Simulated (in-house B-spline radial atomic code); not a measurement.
**Fe: ionisation energy by several methods**

Aim: the ionisation energy of Fe by several methods, each as the difference of two self-consistent energies (Fe and the next ion, [Ar] 3d6 4s1).

The numbers are computed with in-house B-spline radial atomic code version 1 (Dirac-Coulomb, several functionals; spherical all-electron atom at the radial basis limit), except any that are marked as measured or tabulated.

## Step 1: Starting point

```
element       : iron (Z = 26)
charge        : 0
electrons     : 26
configuration : [Ar] 3d6 4s2
nucleus       : Fermi, rms radius 3.738 fm
```

The outer shells:

[Ar] 3d6 4s2
```
[Ar] core
3d [↑↓][↑ ][↑ ][↑ ][↑ ]
4s [↑↓]
```

The boxes only draw the filling; these runs are spin-restricted and spherical.

## Step 2: OLYP, a GGA

Input settings:

```ini
Z = 26
electrons = 26.0
configuration = [Ar] 3d6 4s2
hamiltonian = dirac
method = optx,lyp
spin_polarised = False
nucleus = fermi
rms_radius = 3.7377
mass_number = 56
atomic_mass = 55.934935537
speed_of_light = 137.035999084
```

## Step 3: RPBE, a GGA

The settings differ from step 2 so:

```diff
@@ -4,3 +4,3 @@
 hamiltonian = dirac
-method = optx,lyp
+method = rpbe,pbe
 spin_polarised = False
```

## Step 4: exchange-only LDA

The settings differ from step 3 so:

```diff
@@ -4,3 +4,3 @@
 hamiltonian = dirac
-method = rpbe,pbe
+method = lda,
 spin_polarised = False
```

## Step 5: PBEsol, a GGA

The settings differ from step 4 so:

```diff
@@ -4,3 +4,3 @@
 hamiltonian = dirac
-method = lda,
+method = pbesol
 spin_polarised = False
```

## Step 6: AM05, a GGA

The settings differ from step 5 so:

```diff
@@ -4,3 +4,3 @@
 hamiltonian = dirac
-method = pbesol
+method = am05
 spin_polarised = False
```

## Step 7: BP86, a GGA

The settings differ from step 6 so:

```diff
@@ -4,3 +4,3 @@
 hamiltonian = dirac
-method = am05
+method = b88,p86
 spin_polarised = False
```

**Question.** The tabulated ionisation energy is 7.90247 ± 1.2e-06 eV (measured; NIST Atomic Spectra Database). What does each method give, and which comes nearest?

As calculated:

| method | rung | total energy (hartree) | ΔSCF (eV) | with Breit, QED, recoil (eV) | −ε highest (eV) | corrected ΔSCF less tabulated (eV) |
| --- | --- | --- | --- | --- | --- | --- |
| exchange-only LDA | LDA | -1268.0111 | 7.964 | 7.958 | 4.519 (4s1/2) | +0.055 |
| OLYP | GGA | -1272.9824 | 8.347 | 8.341 | 4.970 (4s1/2) | +0.438 |
| RPBE | GGA | -1272.6646 | 8.617 | 8.611 | 5.219 (4s1/2) | +0.709 |
| PBEsol | GGA | -1271.2842 | 8.746 | 8.739 | 5.310 (4s1/2) | +0.837 |
| AM05 | GGA | -1270.3634 | 8.684 | 8.678 | 5.247 (4s1/2) | +0.775 |
| BP86 | GGA | -1272.9092 | 8.922 | 8.916 | 5.460 (4s1/2) | +1.013 |

The tabulated ionisation energy is 7.90247 ± 1.2e-06 eV (measured; NIST Atomic Spectra Database). exchange-only LDA comes nearest (+0.055 eV) and BP86 is farthest (+1.013 eV, 13 %). Open shells are averaged (over orientations, and over spins where the run is restricted), while tables refer to the lowest levels. For the semilocal functionals minus the highest level recovers only 57 to 61 % of their own ΔSCF value, a mark of self-interaction.

Members of this set that are not shown: 8 used exact exchange with fractional occupations of an open shell, which is unsound here.

**Sources of the measured values.**

From NIST Atomic Spectra Database: ionisation energy of Fe 7.90247 eV.

Cost: 6 timed runs behind this took 2.4 to 2.5 s of wall time each (median 2.4 s), on one thread (processor not recorded).
